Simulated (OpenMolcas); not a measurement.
**SiHCl3 (trichlorosilane) at X3LYP/aug-pcseg-1**

What is the vertical ionisation energy of SiHCl3 (trichlorosilane) at X3LYP/aug-pcseg-1? 

Program for the calculation: OpenMolcas 26.06.

**Experimental background.**

NIST CCCBDB quotes, for the gas: dipole moment 0.86 D.

The results are compared with them further down.

### 1 The structure to begin with

SiHCl3: 5 atoms, total charge 0, spin state singlet. As SMILES, `Cl[SiH](Cl)Cl`. Geometry: relaxed at PBE0-D4/def2-TZVP.

Bond lengths: Cl1–Si2 2.030 Å, Si2–Cl3 2.030 Å, Si2–Cl4 2.030 Å, Si2–H5 1.469 Å. Angles: Cl1–Si2–Cl3 109.5°, Cl1–Si2–Cl4 109.5°, Cl3–Si2–Cl4 109.5°, Cl1–Si2–H5 109.5°, Cl3–Si2–H5 109.4°, Cl4–Si2–H5 109.4°.

### 2 Energy and forces at X3LYP/aug-pcseg-1

job.inp reads:

```
&GATEWAY
BasLib=$CurrDir
Coord
5
bohr
Cl     3.19539460    -1.07984620     1.68540894
Si    -0.15363473    -0.02398062     0.14256094
Cl     0.03344815     3.65416341    -0.92840355
Cl    -0.89954743    -2.21196222    -2.91809618
H     -2.17566058    -0.33837436     2.01851096
Basis=aug-pcseg-1
Group=NoSym
&SEWARD
&SCF
KSDFT=HYB_GGA_XC_X3LYP
PrOrbitals=0
&ALASKA
```

The basis set aug-pcseg-1 is read from a file made from the Basis Set Exchange's data (not shown).

Run with:

```bash
$ export MOLCAS_MEM=1860
$ pymolcas job.inp > job.log
```

What it wrote (excerpt; [...] marks lines left out):

```text
--- Start Module: gateway ---
[...]
--- Stop Module: gateway /rc=_RC_ALL_IS_WELL_ ---
[...]
      Basis functions          117
[...]
--- Start Module: scf ---
[...]
       Convergence after  10 Iterations
[...]
::    Total KS-DFT energy                           -1670.6620019704
[...]
      Total spin, S                                     0.0000000000
[...]
      Total electronic charge=   66.000000
      Total            charge=   -0.000000
[...]
      Dipole Moment (debye):
      Origin of the operator (angstrom)=    0.2963    0.0461   -0.2749
                   X= -6.3088E-01               Y= -9.8286E-02               Z=  5.8538E-01           Total=  8.6622E-01
      Quadrupole Moment (debye*angstrom):
[...]
--- Stop Module: scf /rc=_RC_ALL_IS_WELL_ ---
[...]
--- Start Module: alaska ---
[...]
 *              Molecular gradients               *
 **************************************************
  Irreducible representation: a
 ------------------------------------------------------------------------------------------
                              X                       Y                       Z
 ------------------------------------------------------------------------------------------
  CL1              -9.24014088672820E-03    3.05767441034455E-03   -4.68513425826700E-03
  SI2               6.46458151307705E-03    1.01457961999096E-03   -5.99807178481093E-03
  CL3              -2.20005423876568E-04   -1.04556999755161E-02    2.76497636171147E-03
  CL4               2.43380349393973E-03    6.28100822984834E-03    8.44230946037072E-03
  H5                5.61761303671915E-04    1.02437715223003E-04   -5.24079778872810E-04
 ------------------------------------------------------------------------------------------
--- Stop Module: alaska /rc=_RC_ALL_IS_WELL_ ---
[...]
```

It took 27 s on 1 thread of Arm Neoverse V1, shared host; peak memory 0.72 GiB.

### 3 The doublet cation

job.inp reads:

```
&GATEWAY
BASLIB = $CurrDir
COORD
5
bohr
Cl     3.19539460    -1.07984620     1.68540894
Si    -0.15363473    -0.02398062     0.14256094
Cl     0.03344815     3.65416341    -0.92840355
Cl    -0.89954743    -2.21196222    -2.91809618
H     -2.17566058    -0.33837436     2.01851096
BASIS = aug-pcseg-1
GROUP = NoSym
&SEWARD
&SCF
UHF
CHARGE = 1
SPIN = 2
KSDFT = HYB_GGA_XC_X3LYP
PRORBITALS = 0
&ALASKA
```

The basis set aug-pcseg-1 is read from a file made from the Basis Set Exchange's data (not shown).

Run with:

```bash
$ export MOLCAS_MEM=1860
$ pymolcas job.inp > job.log
```

What it wrote (excerpt; [...] marks lines left out):

```text
--- Start Module: gateway ---
[...]
--- Stop Module: gateway /rc=_RC_ALL_IS_WELL_ ---
[...]
      Basis functions          117
[...]
--- Start Module: scf ---
[...]
       Convergence after  18 Iterations
[...]
::    Total KS-DFT energy                           -1670.2433615170
[...]
      Total spin, S                                     0.5025117850
[...]
      Total electronic charge=   65.000000
      Total            charge=    1.000000
[...]
      Dipole Moment (debye):
      Origin of the operator (angstrom)=    0.2963    0.0461   -0.2749
                   X= -5.6573E-01               Y= -8.8073E-02               Z=  5.2485E-01           Total=  7.7671E-01
      Center of Charge (angstrom)
[...]
--- Stop Module: scf /rc=_RC_ALL_IS_WELL_ ---
[...]
--- Start Module: alaska ---
[...]
 *              Molecular gradients               *
 **************************************************
  Irreducible representation: a
 ------------------------------------------------------------------------------------------
                              X                       Y                       Z
 ------------------------------------------------------------------------------------------
  CL1              -1.30302256603976E-02    2.17645261274946E-03   -3.24685542594239E-04
  SI2               2.07208146634894E-02    3.24005107344583E-03   -1.92211043111392E-02
  CL3              -4.58877961411996E-03   -1.04683588149186E-02    6.65451844891152E-03
  CL4              -2.09997406219209E-03    5.19174829469904E-03    1.19654633109647E-02
  H5               -1.00183532677445E-03   -1.39893166190119E-04    9.25808093874103E-04
 ------------------------------------------------------------------------------------------
--- Stop Module: alaska /rc=_RC_ALL_IS_WELL_ ---
[...]
```

Run time: 42 s. Hardware: 1 thread of Arm Neoverse V1, shared host; peak memory 0.72 GiB.

### 4 Results

Level: X3LYP/aug-pcseg-1.

```
                                          quantity           value
                      singlet SiHCl3: total energy  -1670.66200 Eh
                     singlet SiHCl3: dipole moment          0.87 D
                       singlet SiHCl3: HOMO energy        -9.21 eV
                       singlet SiHCl3: LUMO energy        -0.59 eV
                     singlet SiHCl3: HOMO–LUMO gap         8.61 eV
          singlet SiHCl3: largest force on an atom      0.556 eV/Å
                      doublet cation: total energy  -1670.24336 Eh
doublet cation: HOMO energy (highest over α and β)       -15.14 eV
 doublet cation: LUMO energy (lowest over α and β)       -13.60 eV
                              doublet cation: ⟨S²⟩           0.755
          doublet cation: largest force on an atom      1.463 eV/Å
vertical ionisation energy (to the doublet cation)       11.392 eV
```

In words: Removing an electron at fixed nuclei costs 11.39 eV (1099 kJ/mol). The largest force (singlet SiHCl3) is 0.56 eV/Å: the shape isn't a stationary point for this species at this level. −ε(HOMO) before ionisation, 9.21 eV, is 2.18 eV below this ionisation energy. At X3LYP/aug-pcseg-1: Experiment gives 0.86 D for the dipole moment (NIST CCCBDB), so the computed value is within 0.01 D. Mulliken charges (doublet cation) run from -0.23 on Cl1 to +1.60 on Si2; in a basis this large or diffuse they mean little.
